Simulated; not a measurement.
# AlF2 on TiSi2 (001), part 2 of 3

This session takes TiSi2 and sets out to find where and how strongly AlF2 adsorbs.

DFT PBE+D3(BJ), scalar-relativistic, plane waves, PAW.

### 3 AlF2 put at a hollow (nearest Si) site

File input.yaml:

```yaml
crystal:
  lattice:
    - [4.7035829134, 0.0, 0.0]
    - [-2.3206826702, 4.0912252649, 0.0]
    - [0.0, 0.0, 24.060730558]
  atoms:
    - { symbol: Ti, position: [0.0, 0.0, 0.3532727312] }
    - { symbol: Si, position: [0.3365450033, 0.6634549967, 0.3532727312] }
    - { symbol: Si, position: [0.6634549967, 0.3365450033, 0.3532727312] }
    - { symbol: Ti, position: [0.0, 0.5, 0.4435236159] }
    - { symbol: Si, position: [0.6601472102, 0.8387745709, 0.4430598226] }
    - { symbol: Si, position: [0.3398527898, 0.1612254291, 0.4430598226] }
    - { symbol: Ti, position: [0.5, 0.5, 0.5332775262] }
    - { symbol: Si, position: [0.8337166817, 0.1574882968, 0.5328130025] }
    - { symbol: Si, position: [0.1662833183, 0.8425117032, 0.5328130025] }
    - { symbol: Al, position: [0.5, 0.1666666667, 0.630531431] }
    - { symbol: F, position: [0.8386139031, 0.2520772622, 0.6650274742] }
    - { symbol: F, position: [0.1613860969, 0.0812560711, 0.6650274742] }
basis:
  ecutwfc: 420
kpoints:
  mp_grid: { grid: [7, 7, 1] }
hamiltonian:
  xc: pbe
  dispersion: d3bj
scf:
  occupations: { method: gaussian, width: 0.1 }
output:
  forces: true
  eigenvalues: true
relax:
  adjacent_minimum: "off"
  f_tol: 0.03
  max_steps: 70
  constraints: [{ sites: [0, 1, 2] }]
efield:
  axis: 3
  dipole_correction: true
  ramp_width: 0.04
```

Launch:

```sh
dft run input.yaml --threads 2 --pin off --max-ram 5120MiB --backend cpu --events-out ev --progress --plain --runs-dir out
```

Log:

```text
Warning: RAYON_NUM_THREADS=2 ignored (pool sized by the plan → 2); use --threads N
Engine: dft, x86_64-unknown-linux-gnu
Pseudopotentials: kind: paw
Pseudopotential: Ti, paw, valence charge 12, recommended cutoff 420 eV (normal), Ti.paw
Pseudopotential: Si, paw, valence charge 4, recommended cutoff 420 eV (normal), Si.paw
Pseudopotential: Al, paw, valence charge 3, recommended cutoff 420 eV (normal), Al.paw
Pseudopotential: F, paw, valence charge 7, recommended cutoff 420 eV (normal), F.paw
Functional definition: PBE
  parameter kappa = 0.804
  parameter beta = 0.06672455060314922
  exchange = pbe_x(kappa = kappa, mu = beta*pi^2/3)
  correlation = pbe_c(beta = beta)
Crystal: 12 atoms, lattice volume = 463.011 Å³
Basis set: ecut = 420 eV, 9043 PW (Γ), exchange–correlation on 64×64×324 points (8 copies of the dense FFT grid, shifted against one another)
Bands: 51, of which v1, the nominal top of the filled ones, is band 39 counted from 1 (38 counted from 0)
Symmetry: 1 space group operations
Space group: P1 (ITA 1), of the structure as read, at distance tolerance 7.7e-5 Å
k-points: 25 of 49 (time reversal used)
Non-local potential: Ti, projectors of the file, l = 0: 3, l = 1: 2, l = 2: 3, l = 3: 1
Non-local potential: Si, projectors of the file, l = 0: 2, l = 1: 2, l = 2: 2
Non-local potential: Al, projectors of the file, l = 0: 2, l = 1: 2, l = 2: 1
Non-local potential: F, projectors of the file, l = 0: 2, l = 1: 2, l = 2: 1
PAW form: soft (Blöchl's): semilocal exchange-correlation on the pseudo side does not see the compensation charge
PAW one-centre angular grid: Ti, 590 points (default); XC on 64 Gauss nodes
PAW one-centre angular grid: Si, 110 points (default); XC on 64 Gauss nodes
PAW one-centre angular grid: Al, 110 points (default); XC on 64 Gauss nodes
PAW one-centre angular grid: F, 110 points (default); XC on 64 Gauss nodes
Initial density: superposition of atomic densities (neutral atoms: chi_scale 0, normalization atom), corrected by the library's trained network
Initial wavefunctions: pseudopotential atomic-orbital guess
Functional: x = pbe(κ = 0.804, μ = 0.2195149727645171), c = pbe(β = 0.06672455060314922)
SCF iter   1: F=—  HF=-13473.614549 eV  |F-HF|=—  |Δ(HF+E_count)|=         —  Δρ=5.63e-3  dr2=5.62e-1  ethr=1.77e-3  p=-0.271 e·Å  D=-1.06e-1 V/Å  ΔV_dip=2.55 eV  dr2_dipole=7.33e-2  V_vac-E_F(+/−)=6.46/3.92 eV  ⟨swp⟩=8.5  Hψ=6854  notcnv=0
efield: sawtooth ramp at fractional position 0.9892 (placed from the atoms, in the widest stretch of the axis that holds none; the zero of the levels goes with the place), width 0.0400; the density the first Hamiltonian is built on has a dipole p = -0.271 e·Å; the dipole correction subtracts the counter field D = -1.06e-1 V/Å, which shifts the + side's vacuum level by +2.55 eV against the − side's; the planar-averaged density in the ramp window peaks in size at 1.1e-5 e/Å³
preconditioner: auto → LDOS  [metal: Δε(μ)=0.002 eV  Ē_g=5.990 eV  σ=0.100 eV  W_gap=0.01  n_scr=76 (ndim 8)  ℏωp=12.1 eV  f_vac=0.559  D(μ)=7.87/eV (n_scr^D=54)  β→1.0]
SCF iter   2: F=—  HF=-13473.598487 eV  |F-HF|=—  |Δ(HF+E_count)|=   1.61e-2  Δρ=2.56e-3  dr2=6.66e-2  ethr=7.30e-4  p=-0.308 e·Å  D=-1.20e-1 V/Å  ΔV_dip=2.89 eV  dr2_dipole=6.43e-3  V_vac-E_F(+/−)=6.71/3.82 eV  ⟨swp⟩=2.8  Hψ=2112  notcnv=0  defer=104
SCF iter   3: F=—  HF=-13473.593114 eV  |F-HF|=—  |Δ(HF+E_count)|=   5.37e-3  Δρ=7.56e-4  dr2=1.10e-2  ethr=8.65e-5  p=-0.308 e·Å  D=-1.20e-1 V/Å  ΔV_dip=2.89 eV  dr2_dipole=4.24e-4  V_vac-E_F(+/−)=6.72/3.82 eV  ⟨swp⟩=2.0  Hψ=1892  notcnv=0  defer=104
SCF iter   4: F=—  HF=-13473.592264 eV  |F-HF|=—  |Δ(HF+E_count)|=   8.50e-4  Δρ=2.69e-4  dr2=6.34e-4  ethr=1.43e-5  p=-0.309 e·Å  D=-1.21e-1 V/Å  ΔV_dip=2.90 eV  dr2_dipole=3.42e-6  V_vac-E_F(+/−)=6.73/3.83 eV  ⟨swp⟩=2.4  Hψ=1989  notcnv=0  defer=67
SCF iter   5: F=—  HF=-13473.592287 eV  |F-HF|=—  |Δ(HF+E_count)|=   2.29e-5  Δρ=9.87e-5  dr2=7.62e-5  ethr=8.23e-7  p=-0.309 e·Å  D=-1.21e-1 V/Å  ΔV_dip=2.91 eV  dr2_dipole=9.39e-7  V_vac-E_F(+/−)=6.74/3.83 eV  ⟨swp⟩=2.2  Hψ=1880  notcnv=0  defer=64
SCF iter   6: F=-13473.592306 eV  HF=-13473.592308 eV  |F-HF|=1.92e-6  |Δ(HF+E_count)|=   2.10e-5  Δρ=3.68e-5  dr2=1.14e-5  ethr=2.92e-8  p=-0.309 e·Å  D=-1.21e-1 V/Å  ΔV_dip=2.90 eV  dr2_dipole=4.58e-8  V_vac-E_F(+/−)=6.74/3.84 eV  ⟨swp⟩=17.6  Hψ=7613  notcnv=0
SCF 1 converged in 6 iterations: F = -13473.592306 eV  dr2 = 1.14e-5
relax step   1: F+E_penalty+E_count = -13473.59230567 eV  Δ(F+E_penalty+E_count) = +0.000e0 eV  max|allowed force component| = 2.293e0 eV/Å  Δτ_max = 0.0000 Å  (6 SCF iters, dr2 threshold 2.25e-5 eV, accepted)
[... from here on, the SCF cycles and remarks between the steps are left out ...]
relax step   2: F+E_penalty+E_count = -13473.96948491 eV  Δ(F+E_penalty+E_count) = -3.772e-1 eV  max|allowed force component| = 1.251e0 eV/Å  Δτ_max = 0.1944 Å  (5 SCF iters, dr2 threshold 1.00e-4 eV, accepted)
relax step   3: F+E_penalty+E_count = -13474.16008839 eV  Δ(F+E_penalty+E_count) = -1.906e-1 eV  max|allowed force component| = 8.465e-1 eV/Å  Δτ_max = 0.1963 Å  (5 SCF iters, dr2 threshold 9.78e-5 eV, accepted)
relax step   4: F+E_penalty+E_count = -13474.27471597 eV  Δ(F+E_penalty+E_count) = -1.146e-1 eV  max|allowed force component| = 6.251e-1 eV/Å  Δτ_max = 0.1946 Å  (6 SCF iters, dr2 threshold 1.00e-4 eV, accepted)
relax step   5: F+E_penalty+E_count = -13474.34324677 eV  Δ(F+E_penalty+E_count) = -6.853e-2 eV  max|allowed force component| = 3.857e-1 eV/Å  Δτ_max = 0.2000 Å  (6 SCF iters, dr2 threshold 1.00e-4 eV, accepted)
relax step   6: F+E_penalty+E_count = -13474.40135429 eV  Δ(F+E_penalty+E_count) = -5.811e-2 eV  max|allowed force component| = 3.165e-1 eV/Å  Δτ_max = 0.1942 Å  (5 SCF iters, dr2 threshold 5.66e-5 eV, accepted)
relax step   7: F+E_penalty+E_count = -13474.43093507 eV  Δ(F+E_penalty+E_count) = -2.958e-2 eV  max|allowed force component| = 7.640e-1 eV/Å  Δτ_max = 0.1959 Å  (6 SCF iters, dr2 threshold 3.81e-5 eV, accepted)
relax step   8: F+E_penalty+E_count = -13474.45976555 eV  Δ(F+E_penalty+E_count) = -2.883e-2 eV  max|allowed force component| = 4.597e-1 eV/Å  Δτ_max = 0.1939 Å  (5 SCF iters, dr2 threshold 1.00e-4 eV, accepted)
relax step   9: F+E_penalty+E_count = -13474.48409846 eV  Δ(F+E_penalty+E_count) = -2.433e-2 eV  max|allowed force component| = 4.807e-1 eV/Å  Δτ_max = 0.1904 Å  (5 SCF iters, dr2 threshold 7.65e-5 eV, accepted)
relax step  10: F+E_penalty+E_count = -13474.50499123 eV  Δ(F+E_penalty+E_count) = -2.089e-2 eV  max|allowed force component| = 3.045e-1 eV/Å  Δτ_max = 0.1928 Å  (6 SCF iters, dr2 threshold 8.36e-5 eV, accepted)
relax step  11: F+E_penalty+E_count = -13474.53506785 eV  Δ(F+E_penalty+E_count) = -3.008e-2 eV  max|allowed force component| = 3.708e-1 eV/Å  Δτ_max = 0.1917 Å  (5 SCF iters, dr2 threshold 3.72e-5 eV, accepted)
relax step  12: F+E_penalty+E_count = -13474.58067834 eV  Δ(F+E_penalty+E_count) = -4.561e-2 eV  max|allowed force component| = 3.111e-1 eV/Å  Δτ_max = 0.1912 Å  (5 SCF iters, dr2 threshold 5.52e-5 eV, accepted)
relax step  13: F+E_penalty+E_count = -13474.65808286 eV  Δ(F+E_penalty+E_count) = -7.740e-2 eV  max|allowed force component| = 2.432e-1 eV/Å  Δτ_max = 0.1946 Å  (5 SCF iters, dr2 threshold 6.82e-5 eV, accepted)
relax step  14: F+E_penalty+E_count = -13474.77701531 eV  Δ(F+E_penalty+E_count) = -1.189e-1 eV  max|allowed force component| = 2.694e-1 eV/Å  Δτ_max = 0.1989 Å  (5 SCF iters, dr2 threshold 3.61e-5 eV, accepted)
relax step  15: F+E_penalty+E_count = -13474.93331052 eV  Δ(F+E_penalty+E_count) = -1.563e-1 eV  max|allowed force component| = 3.322e-1 eV/Å  Δτ_max = 0.1948 Å  (5 SCF iters, dr2 threshold 4.43e-5 eV, accepted)
relax step  16: F+E_penalty+E_count = -13475.10873157 eV  Δ(F+E_penalty+E_count) = -1.754e-1 eV  max|allowed force component| = 4.484e-1 eV/Å  Δτ_max = 0.1948 Å  (5 SCF iters, dr2 threshold 1.00e-4 eV, accepted)
relax step  17: F+E_penalty+E_count = -13475.27328157 eV  Δ(F+E_penalty+E_count) = -1.646e-1 eV  max|allowed force component| = 5.069e-1 eV/Å  Δτ_max = 0.1947 Å  (5 SCF iters, dr2 threshold 1.00e-4 eV, accepted)
relax step  18: F+E_penalty+E_count = -13475.43646706 eV  Δ(F+E_penalty+E_count) = -1.632e-1 eV  max|allowed force component| = 3.102e-1 eV/Å  Δτ_max = 0.1960 Å  (5 SCF iters, dr2 threshold 1.00e-4 eV, accepted)
relax step  19: F+E_penalty+E_count = -13475.51837880 eV  Δ(F+E_penalty+E_count) = -8.191e-2 eV  max|allowed force component| = 2.732e-1 eV/Å  Δτ_max = 0.1950 Å  (5 SCF iters, dr2 threshold 3.61e-5 eV, accepted)
relax step  20: F+E_penalty+E_count = -13475.57017399 eV  Δ(F+E_penalty+E_count) = -5.180e-2 eV  max|allowed force component| = 1.408e-1 eV/Å  Δτ_max = 0.2000 Å  (5 SCF iters, dr2 threshold 2.80e-5 eV, accepted)
relax step  21: F+E_penalty+E_count = -13475.59147491 eV  Δ(F+E_penalty+E_count) = -2.130e-2 eV  max|allowed force component| = 7.272e-2 eV/Å  Δτ_max = 0.1807 Å  (6 SCF iters, dr2 threshold 5.26e-6 eV, accepted)
relax step  22: F+E_penalty+E_count = -13475.59284184 eV  Δ(F+E_penalty+E_count) = -1.367e-3 eV  max|allowed force component| = 1.219e-1 eV/Å  Δτ_max = 0.0742 Å  (6 SCF iters, dr2 threshold 1.40e-6 eV, accepted)
relax step  23: F+E_penalty+E_count = -13475.59388631 eV  Δ(F+E_penalty+E_count) = -1.044e-3 eV  max|allowed force component| = 2.001e-2 eV/Å  Δτ_max = 0.0332 Å  (5 SCF iters, dr2 threshold 3.97e-6 eV, accepted)
relax step  24: F+E_penalty+E_count = -13475.59388691 eV  Δ(F+E_penalty+E_count) = -5.992e-7 eV  max|allowed force component| = 1.955e-2 eV/Å  Δτ_max = 0.0000 Å  (3 SCF iters, accepted)
SCF converged after 3 iterations
Free energy (F): -13475.593887 eV
Harris-Foulkes:  -13475.593887 eV  (|F-HF|=2.77e-8)
Internal energy: -13475.558784 eV  (E = F + TS)
E sigma→0 (E₀):  -13475.576335 eV
Entropy (-TS):   -0.035103 eV (-2.925 meV/atom)
Fermi energy:    0.711628 eV
Dipole field:    D = -0.109251 V/Å  (p = -0.279546 e·Å, saw-weighted, corrected)
Work function:   Φ+ = 6.3863 eV   Φ− = 3.7576 eV
Levels:          The Fermi level and band energies are counted from a zero that moves with the ramp; work functions are not
--- Per-component energies (eV) ---
  E_band       = -1210.072312
  E_kinetic    = 1506.878037
  E_local      = -48659.081958  (includes V_loc(G=0)·N_el)
  E_nonlocal   = 333.943377
  E_hartree    = 23581.664836
  E_xc         = -828.447124
  E_vxc        = -887.312843  (∫ρ·V_xc dr)
  E_paw        = -7087.519986  (= ΣΔE_a)
  E_vpaw       = -663.595458  (= ΣTr[D̂ρ^β])
  E_aug_tail   = 0.004482  (compensation charges beyond the density's cutoff)
  E_efield     = 0.015270  (sawtooth field / dipole correction)
  E_vefield    = -4.240272  (∫n·V_field dr)
  E_ewald      = 17680.749135
  E_disp       = -3.764854  (pairwise vdW)
  E_smearing   = -0.035103  (= −TS)
  E_closure    = 0.000000  (closes the sum)
  Σ components = -13475.593887   (vs F -13475.593887, Δ=0.00e0)
--- Forces (eV/Å), atoms counted from 1 ---
  atom   1  Ti    -0.01495324     0.01686037    -0.05746551
  atom   2  Si     0.07045993     0.00636730     0.04847702
  atom   3  Si    -0.05967508    -0.01427319     0.00932413
  atom   4  Ti    -0.00194253     0.00151196     0.00430176
  atom   5  Si     0.00019484    -0.00380607    -0.00032959
  atom   6  Si     0.00127482     0.00003996     0.00065918
  atom   7  Ti    -0.00039892    -0.00039175     0.00298330
  atom   8  Si     0.00038355    -0.00438168    -0.00114889
  atom   9  Si     0.00064902     0.00358006     0.00434434
  atom  10  Al    -0.00828879     0.00434192    -0.01955354
  atom  11  F     -0.00120189    -0.00474966     0.00730778
  atom  12  F      0.01349096    -0.00504401     0.00116558
  max |Σ_I F_I| component: 6.56e-5 eV/Å
--- Band table (eV; the first three rows and the last of 25) ---
  k-point 0: bands = ["-56.3504", "-56.2115", "-55.6116", "-32.8485", "-32.6732", "-32.5704", "-32.5612", "-32.4778", "-32.4013", "-31.9738", "-31.9298", "-31.9226", "-24.5902", "-22.8184", "-11.5879", "-9.9676", "-7.8594", "-7.0922", "-6.1270", "-5.7038", "-5.2450", "-4.7123", "-4.4748", "-4.3383", "-3.8696", "-3.7889", "-3.7108", "-3.5786", "-3.3098", "-3.0406", "-2.4908", "-2.3252", "-1.7970", "-1.2039", "-1.0080", "-0.6737", "-0.6434", "0.0240", "0.8604", "0.9474", "1.2829", "1.4058", "1.5035", "1.6997", "2.0796", "3.5366", "3.6766", "3.7559", "3.8113", "3.8401", "3.8961"]
[... 3 lines left out ...]
--- Relaxed structure (24 steps of the walk, 24 accepted, 0 SCFs on fresh bases) ---
  F+E_penalty+E_count = -13475.59388691 eV   max|allowed force component| = 1.955e-2 eV/Å
  atoms:
    - { symbol: Ti, position: [0.0, 0.0, 0.3532727312] }
    - { symbol: Si, position: [0.3365450033, 0.6634549967, 0.3532727312] }
    - { symbol: Si, position: [0.6634549967, 0.3365450033, 0.3532727312] }
    - { symbol: Ti, position: [0.00010694785492235126, 0.49841494740207093, 0.44317777999646474] }
    - { symbol: Si, position: [0.6581166164006902, 0.8349390273672951, 0.4429212535522963] }
    - { symbol: Si, position: [0.34056019135057525, 0.1632236487634472, 0.44282494975204584] }
    - { symbol: Ti, position: [0.49322713590879524, 0.49828696522524113, 0.53530582146793] }
    - { symbol: Si, position: [0.8355187268585366, 0.15583341180788676, 0.5319194491063743] }
    - { symbol: Si, position: [0.1720881224301443, 0.840813205845801, 0.5316413064780139] }
    - { symbol: Al, position: [0.952464355828372, 0.5044918817795242, 0.6183474466716345] }
    - { symbol: F, position: [1.0878202390077343, 0.5356972257241275, 0.6824696387348091] }
    - { symbol: F, position: [0.5648817522063972, 0.4848744264844225, 0.6204323228961821] }
```

Run time: 7.2 min. Hardware: 2 threads of Intel Xeon 6975P-C (Granite Rapids), shared host; peak memory 0.97 GiB.

The steps of the relaxation:

| step | energy from step 1 (eV/cell) | largest force component (eV/Å) |
| --- | --- | --- |
| 1 | 0.0000 | 2.2926 |
| 2 | -0.3772 | 1.2510 |
| 3 | -0.5678 | 0.8465 |
| 4 | -0.6824 | 0.6251 |
| 5 | -0.7509 | 0.3857 |
| 6 | -0.8090 | 0.3165 |
| 7 | -0.8386 | 0.7640 |
| 8 | -0.8675 | 0.4597 |
| 9 | -0.8918 | 0.4807 |
| 10 | -0.9127 | 0.3045 |
| 11 | -0.9428 | 0.3708 |
| 12 | -0.9884 | 0.3111 |
| 13 | -1.0658 | 0.2432 |
| 14 | -1.1847 | 0.2694 |
| 15 | -1.3410 | 0.3322 |
| 16 | -1.5164 | 0.4484 |
| 17 | -1.6810 | 0.5069 |
| 18 | -1.8442 | 0.3102 |
| 19 | -1.9261 | 0.2732 |
| 20 | -1.9779 | 0.1408 |
| 21 | -1.9992 | 0.0727 |
| 22 | -2.0005 | 0.1219 |
| 23 | -2.0016 | 0.0200 |
| 24 | -2.0016 | 0.0196 |

Step 1 is the start.

From the log: work function 6.39 eV (top face), 3.76 eV (bottom face); dipole along +c -0.280 e·Å per cell.

Plane-averaged electrostatic potential energy of an electron across the slab, counted from the Fermi level:

z (Å), V (eV) and a bar:
```
     2.67       3.76 ###########################
     2.97       3.76 ###########################
     3.56       3.76 ###########################
     3.86       3.76 ###########################
     4.16       3.76 ###########################
     4.75       3.75 ###########################
     5.05       3.75 ###########################
     5.35       3.74 ###########################
     5.94       3.67 ##########################
     6.24       3.57 ##########################
     6.54       3.36 ##########################
     7.13       1.99 ########################
     7.43       0.10 ######################
     8.02     -10.55 ########
     8.32     -15.65 #
     8.61     -16.17 
     9.21      -5.17 ###############
     9.51      -1.61 ####################
     9.80      -2.76 ##################
    10.40     -14.51 ###
    10.69     -16.50 
    10.99     -13.32 ####
    11.58      -2.04 ###################
    11.88      -1.90 ###################
    12.18      -6.57 #############
    12.77     -16.45 
    13.07     -14.67 ##
    13.37      -8.94 ##########
    13.96      -0.57 #####################
    14.26      -0.88 ####################
    14.56      -2.82 ##################
    15.15      -3.20 #################
    15.45      -0.65 #####################
    15.74       2.11 ########################
    16.34       1.96 ########################
    16.63       2.85 #########################
    16.93       4.75 ############################
    17.53       6.28 ##############################
    17.82       6.36 ##############################
    18.42       6.38 ##############################
    18.71       6.39 ##############################
    19.01       6.39 ##############################
    19.61       6.39 ##############################
    19.90       6.39 ##############################
    20.20       6.39 ##############################
    20.79       6.39 ##############################
    21.09       6.39 ##############################
    21.39       6.39 ##############################
    21.98       6.39 ##############################
    22.28       6.39 ##############################
```

### 4 Variant: ecutrho_ratio 9

File input.yaml:

```yaml
crystal:
  lattice:
    - [4.7035829134, 0.0, 0.0]
    - [-2.3206826702, 4.0912252649, 0.0]
    - [0.0, 0.0, 24.060730558]
  atoms:
    - { symbol: Ti, position: [0.0, 0.0, 0.3532727312] }
    - { symbol: Si, position: [0.3365450033, 0.6634549967, 0.3532727312] }
    - { symbol: Si, position: [0.6634549967, 0.3365450033, 0.3532727312] }
    - { symbol: Ti, position: [0.0001069479, 0.4984149474, 0.44317778] }
    - { symbol: Si, position: [0.6581166164, 0.8349390274, 0.4429212536] }
    - { symbol: Si, position: [0.3405601914, 0.1632236488, 0.4428249498] }
    - { symbol: Ti, position: [0.4932271359, 0.4982869652, 0.5353058215] }
    - { symbol: Si, position: [0.8355187269, 0.1558334118, 0.5319194491] }
    - { symbol: Si, position: [0.1720881224, 0.8408132058, 0.5316413065] }
    - { symbol: Al, position: [0.9524643558, 0.5044918818, 0.6183474467] }
    - { symbol: F, position: [1.087820239, 0.5356972257, 0.6824696387] }
    - { symbol: F, position: [0.5648817522, 0.4848744265, 0.6204323229] }
basis:
  ecutwfc: 420
  ecutrho_ratio: 9
kpoints:
  mp_grid: { grid: [7, 7, 1] }
hamiltonian:
  xc: pbe
  dispersion: d3bj
scf:
  occupations: { method: gaussian, width: 0.1 }
output:
  forces: true
  eigenvalues: true
efield:
  axis: 3
  dipole_correction: true
  ramp_width: 0.04
```

Launch:

```sh
dft run input.yaml --threads 2 --pin off --max-ram 5120MiB --backend cpu --events-out ev --progress --plain --runs-dir out
```

Log, shortened:

```text
Warning: RAYON_NUM_THREADS=2 ignored (pool sized by the plan → 2); use --threads N
[...]
[... 5 set-up lines as earlier in the session ...]
[...]
  atom   1  Ti    -0.01495980     0.01684671    -0.05751119
  atom   2  Si     0.07043443     0.00634150     0.04840271
  atom   3  Si    -0.05964353    -0.01424002     0.00924465
  atom   4  Ti    -0.00192701     0.00151552     0.00453832
  atom   5  Si     0.00024147    -0.00379660    -0.00023006
  atom   6  Si     0.00122030     0.00002525     0.00073482
  atom   7  Ti    -0.00042641    -0.00037748     0.00285655
  atom   8  Si     0.00043233    -0.00436397    -0.00128135
[...]
--- Band table (eV; the first three rows and the last of 25) ---
[...]
```

Run time: 17 s. Hardware: 2 threads of Intel Xeon 6975P-C (Granite Rapids), shared host; peak memory 1.3 GiB.

| run | ending | energy change | gap (eV) | force (eV/Å) | cycles | time |
| --- | --- | --- | --- | --- | --- | --- |
| step 3 | converged | 0 | 0.00 | 0.09 | - | 7.2 min |
| variant | converged | 0.0 meV/atom | 0.00 | 0.09 | 8 | 17 s |

Changing the numerical grids hardly moves the energy: 0.0 meV/atom.

(Continued in part 3 of 3.)
